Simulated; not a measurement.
# BH₂I: one molecule under many settings, part 2 of 2

Gaussian basis; the settings change from run to run. Earlier steps stand in the parts before.

## (7) rPW86-PBE/def2-SVPD

Set apart from the defaults: charge +1, multiplicity 2, D3(BJ) dispersion, the search for lower states set to light.

Input file in.yaml:

```yaml
crystal:
  periodic: [false, false, false]
  atoms:
    - {symbol: B, position_ang: [-0.199309, 0.033806, -0.122535]}
    - {symbol: I, position_ang: [1.603091, -0.379509, 0.870489]}
    - {symbol: H, position_ang: [-1.138278, -0.648932, 0.128817]}
    - {symbol: H, position_ang: [-0.210003, 0.934334, -0.897071]}
basis:
  gaussian: {orbitals: def2-SVPD}
total_charge: 1
magnetization: {spin_polarized: true, initial_magnetization: 1}
hamiltonian: {xc: {name: rPW86-PBE}, dispersion: d3bj}
scf: {lower_state_search: light}
```

On the command line:

```console
> dft run in.yaml --threads 4 --pin off --events-out ev --progress --plain --max-ram 10444MiB
```

What it wrote:

```text
Functional definition: rPW86-PBE
  name "rPW86-PBE"
  cite "Murray, Lee & Langreth, J. Chem. Theory Comput. 5, 2754 (2009) doi:10.1021/ct900365q"
  cite "Perdew, Burke & Ernzerhof, Phys. Rev. Lett. 77, 3865 (1996) doi:10.1103/PhysRevLett.77.3865"
  parent pbe
  exchange = rpw86_x
  correlation = pbe_c
668 factors; their error is unknown
mean field evaluation 1: about -8799.5660 eV, gradient 3.4e1 eV
mean field evaluation 2: about -8778.4596 eV, gradient 5.3e1 eV
mean field evaluation 4: about -8807.7797 eV, gradient 3.3e0 eV
mean field evaluation 8: about -8807.8500 eV, gradient 1.3e-2 eV
mean field evaluation 16: about -8806.7442 eV, gradient 4.0e0 eV
mean field -8807.83925366 eV, -323.6821224042 hartree, gradient 5.0e-5 eV, S^2 0.751587; 3 other end points of the search recorded, 0 dependent functions left out
reference -8807.83934891 eV, -323.6821259046 hartree; 16, 15 occupied and 55, 56 virtual orbitals, 668 factors
Total energy: -8807.89729045 eV, -323.6842552168 hartree
```

It took 3.8 s on 4 threads of Arm Neoverse V1, shared host.

⟨S²⟩ 0.752.

## (8) PBE/x2c-TZVPPall

Options: D3(BJ) dispersion.

Edit in.yaml of step 7 so:

```diff
@@ -8,6 +8,4 @@
 basis:
-  gaussian: {orbitals: def2-SVPD}
-total_charge: 1
-magnetization: {spin_polarized: true, initial_magnetization: 1}
-hamiltonian: {xc: {name: rPW86-PBE}, dispersion: d3bj}
-scf: {lower_state_search: light}
+  gaussian: {orbitals: x2c-TZVPPall}
+hamiltonian: {xc: {name: PBE}, dispersion: d3bj}
+output: {forces: true}
```

Same command.

What it wrote:

```text
Functional definition: PBE
  name "PBE"
  cite "Perdew, Burke & Ernzerhof, Phys. Rev. Lett. 77, 3865 (1996) doi:10.1103/PhysRevLett.77.3865"
  parent pbe
  parameter kappa = 0.804
  parameter beta = 0.06672455060314922
  exchange = pbe_x(kappa = kappa, mu = beta*pi^2/3)
  correlation = pbe_c(beta = beta)
779 factors; their error is unknown
mean field evaluation 1: about -194320.4603 eV, gradient 4.4e1 eV
mean field evaluation 2: about -194310.7732 eV, gradient 7.2e1 eV
mean field evaluation 4: about -194326.5886 eV, gradient 5.0e0 eV
mean field evaluation 8: about -194326.6586 eV, gradient 2.9e-2 eV
mean field evaluation 16: about -194326.6488 eV, gradient 4.0e-5 eV
mean field -194326.64881924 eV, -7141.3726247738 hartree, gradient 4.0e-5 eV, S^2 0.000000; 0 other end points of the search recorded, 0 dependent functions left out
the calculation of the forces begins
reference -194326.64885044 eV, -7141.3726259202 hartree; 30, 30 occupied and 89, 89 virtual orbitals, 779 factors
Total energy: -194326.70631398 eV, -7141.3747376663 hartree
Relativity: scalar
Atom 0 at    -0.199309     0.033806    -0.122535 Å, force    -0.035733     0.008247    -0.019606 eV/Å
Atom 1 at     1.603091    -0.379509     0.870489 Å, force     0.128711    -0.029526     0.070896 eV/Å
Atom 2 at    -1.138278    -0.648932     0.128817 Å, force    -0.101307    -0.082859     0.034938 eV/Å
Atom 3 at    -0.210003     0.934334    -0.897071 Å, force     0.008330     0.104138    -0.086228 eV/Å
Dipole moment:    -0.011267     0.002582    -0.006210 e Å
```

It took 0.9 s on 4 threads of Arm Neoverse V1, shared host.

Largest force 0.150 eV/Å, dipole 0.06 D.

## (9) wB97M-V/def2-TZVPP

Set apart from the defaults: unrestricted orbitals, atoms shaken by 0.08 Å, the search for lower states set to off.

Input file in.yaml:

```yaml
crystal:
  periodic: [false, false, false]
  atoms:
    - {symbol: B, position_ang: [-0.305331, 0.013276, -0.205250]}
    - {symbol: I, position_ang: [1.572089, -0.299827, 0.817089]}
    - {symbol: H, position_ang: [-1.163158, -0.650223, 0.100044]}
    - {symbol: H, position_ang: [-0.190332, 0.903095, -1.075034]}
basis:
  gaussian: {orbitals: def2-TZVPP}
magnetization: {spin_polarized: true, initial_magnetization: 0}
hamiltonian: {xc: {name: wB97M-V}}
scf: {lower_state_search: off}
output: {forces: true}
```

Launched as before.

What it wrote:

```text
Functional definition: wB97M-V
  name "wB97M-V"
  cite "Mardirossian & Head-Gordon, J. Chem. Phys. 144, 214110 (2016) doi:10.1063/1.4952647"
  cite "Becke, J. Chem. Phys. 107, 8554 (1997) doi:10.1063/1.475007"
  cite "Vydrov & Van Voorhis, J. Chem. Phys. 133, 244103 (2010) doi:10.1063/1.3521275"
  # Of w^i u^j: cxij and so on, Table III.
  parameter omega = 0.3/bohr
  parameter cx = 0.15
  parameter cx01 = 1.007
  parameter cx10 = 0.259
  parameter css00 = 0.443
  parameter css04 = -1.437
  parameter css10 = -4.535
  parameter css20 = -3.390
  parameter css43 = 4.278
  parameter cos00 = 1.000
  parameter cos10 = 1.358
  parameter cos20 = 2.924
  parameter cos21 = -8.812
  parameter cos60 = -1.390
  parameter cos61 = 9.142
  parameter b = 6.0
  parameter c = 0.01
  gx(w, u) = 1 - cx + cx01*u + cx10*w
  gss(w, u) = css00 + css04*u^4 + css10*w + css20*w^2 + css43*w^4*u^3
  gos(w, u) = cos00 + cos10*w + (cos20 + cos21*u)*w^2 + (cos60 + cos61*u)*w^6
  exchange = spin_sum(e_x_unif_sr(omega)*gx(b97_w, b97_u_x)) + cx*exact_x_sr(omega) + exact_x_lr(omega)
  correlation = spin_sum(e_c_pw_mod_same_spin*gss(b97_w, b97_u_same))
      + integral(e_c_pw_mod_opposite_spin*gos(b97_w_opposite, b97_u_opposite)) + vv10(b, c)
these checks for a lower state are left out or cut short: stability, starts, cluster_reference, orbital_swaps, neighbouring_geometries, increment
676 factors; their error is unknown
161 factors; integrals over basis functions are off by at most 5.9e-5 eV
mean field evaluation 1: about -8808.5221 eV, gradient 5.6e0 eV
mean field evaluation 2: about -8808.7317 eV, gradient 1.3e0 eV
mean field evaluation 4: about -8808.7461 eV, gradient 1.5e-1 eV
mean field evaluation 8: about -8808.9070 eV, gradient 6.8e-2 eV
mean field evaluation 16: about -8808.9070 eV, gradient 4.2e-4 eV
mean field -8808.90703237 eV, -323.7213625478 hartree, gradient 6.8e-6 eV, S^2 0.000000; 0 other end points of the search recorded, 0 dependent functions left out
the calculation of the forces begins
reference -8808.90707172 eV, -323.7213639939 hartree; 16, 16 occupied and 93, 93 virtual orbitals, 676 factors
Total energy: -8808.90707172 eV, -323.7213639939 hartree
Atom 0 at    -0.305331     0.013276    -0.205250 Å, force     2.464823     1.791853    -1.020459 eV/Å
Atom 1 at     1.572089    -0.299827     0.817089 Å, force    -0.656707     0.037053    -0.247421 eV/Å
Atom 2 at    -1.163158    -0.650223     0.100044 Å, force    -1.265745    -0.723237     0.274816 eV/Å
Atom 3 at    -0.190332     0.903095    -1.075034 Å, force    -0.542371    -1.105670     0.993064 eV/Å
Dipole moment:    -0.161824     0.013766    -0.070506 e Å
Checks for a lower state left out: stability, starts, cluster_reference, orbital_swaps, neighbouring_geometries, increment
```

It took 2.9 s on 4 threads of Arm Neoverse V1, shared host.

Largest force 3.214 eV/Å, dipole 0.85 D, ⟨S²⟩ 0.000.

## (10) wB97X-V/def2-TZVPD

Set apart from the defaults: coordinates scaled by 0.96, a point charge of 2.00 e beside it.

Input file in.yaml:

```yaml
crystal:
  periodic: [false, false, false]
  atoms:
    - {symbol: B, position_ang: [-0.191337, 0.032454, -0.117634]}
    - {symbol: I, position_ang: [1.538968, -0.364328, 0.835669]}
    - {symbol: H, position_ang: [-1.092747, -0.622975, 0.123665]}
    - {symbol: H, position_ang: [-0.201603, 0.896961, -0.861188]}
basis:
  gaussian: {orbitals: def2-TZVPD, point_charges: [{charge: 2.00, position_ang: [5.511, -0.063, -0.012]}]}
hamiltonian: {xc: {name: wB97X-V}}
```

The command is unchanged.

What it wrote:

```text
Functional definition: wB97X-V
  name "wB97X-V"
  cite "Mardirossian & Head-Gordon, Phys. Chem. Chem. Phys. 16, 9904 (2014) doi:10.1039/C3CP54374A"
  cite "Becke, J. Chem. Phys. 107, 8554 (1997) doi:10.1063/1.475007"
  cite "Vydrov & Van Voorhis, J. Chem. Phys. 133, 244103 (2010) doi:10.1063/1.3521275"
  parameter omega = 0.3/bohr
  parameter cx = 0.167
  parameter cx1 = 0.603
  parameter cx2 = 1.194
  parameter css0 = 0.556
  parameter css1 = -0.257
  parameter cos0 = 1.219
  parameter cos1 = -1.850
  parameter b = 6.0
  parameter c = 0.01
  exchange = spin_sum(e_x_unif_sr(omega)*poly(b97_u_x, 1 - cx, cx1, cx2)) + cx*exact_x_sr(omega) + exact_x_lr(omega)
  correlation = spin_sum(e_c_pw_same_spin*poly(b97_u_same, css0, css1))
      + integral(e_c_pw_opposite_spin*poly(b97_u_opposite, cos0, cos1)) + vv10(b, c)
710 factors; their error is unknown
246 factors; integrals over basis functions are off by at most 3.9e-5 eV
mean field evaluation 1: about -8809.9017 eV, gradient 1.1e1 eV
mean field evaluation 2: about -8810.2587 eV, gradient 7.9e0 eV
mean field evaluation 4: about -8810.3912 eV, gradient 6.6e-1 eV
mean field evaluation 8: about -8810.4068 eV, gradient 4.6e-2 eV
mean field evaluation 16: about -8810.5579 eV, gradient 5.3e-4 eV
mean field -8810.55791176 eV, -323.7820312466 hartree, gradient 8.4e-5 eV, S^2 0.000000; 0 other end points of the search recorded, 0 dependent functions left out
reference -8810.55790893 eV, -323.7820311424 hartree; 16, 16 occupied and 98, 98 virtual orbitals, 710 factors
Total energy: -8810.55790893 eV, -323.7820311424 hartree
```

Wall time 2.4 s (4 threads of Arm Neoverse V1, shared host).

## (11) The runs in one table

| level | charge | multiplicity | geometry | functions | energy (eV) | time |
| --- | --- | --- | --- | --- | --- | --- |
| wPBEh/ANO-RCC-VTZP | 0 | 1 | relaxed, point charge | 126 | -194322.995 | 8 s |
| PBE0/def2-mTZVP | 0 | 1 | relaxed | 61 | -8806.804 | 1.2 s |
| HSE06/def2-TZVPD | 0 | 1 | relaxed | 114 | -8809.321 | 0.8 s |
| B3LYP5/def2-SVP | 0 | 1 | relaxed | 50 | -8808.568 | 0.4 s |
| HSE06/def2-TZVPD | 0 | 1 | shaken | 114 | -8809.187 | 0.9 s |
| rPW86-PBE/def2-SVPD | 1 | 2 | relaxed | 71 | -8807.897 | 3.8 s |
| PBE/x2c-TZVPPall | 0 | 1 | relaxed | 119 | -194326.706 | 0.9 s |
| wB97M-V/def2-TZVPP | 0 | 1 | shaken | 109 | -8808.907 | 2.9 s |
| wB97X-V/def2-TZVPD | 0 | 1 | scaled, point charge | 114 | -8810.558 | 2.4 s |

## (12) What came out

The summary covers parts 1 to 2.

| quantity | value |
| --- | --- |
| runs | 9 |
| quickest | B3LYP5/def2-SVP, 0.4 s |
| slowest | wPBEh/ANO-RCC-VTZP, 8 s |
| spread of total energies, same state and geometry | 185519.9 eV |
| dipole, same state and geometry | 0.06 to 0.39 D |

wPBEh/ANO-RCC-VTZP took 20 times as long as B3LYP5/def2-SVP. The jobs differ in tasks and options as well as level. The totals spread over 185520 eV; they can't be compared across methods or bases. Some of these runs are scalar-relativistic and others not, which shifts the totals of all-electron atoms past neon by eV; core potentials, where a basis has them, take the core out of the total altogether. At the PBE0-D4/def2-TZVP geometry and in the same state, runs without warnings or point charges leave forces up to 0.15 eV/Å (PBE/x2c-TZVPPall), against 3.2 eV/Å where the atoms were moved.
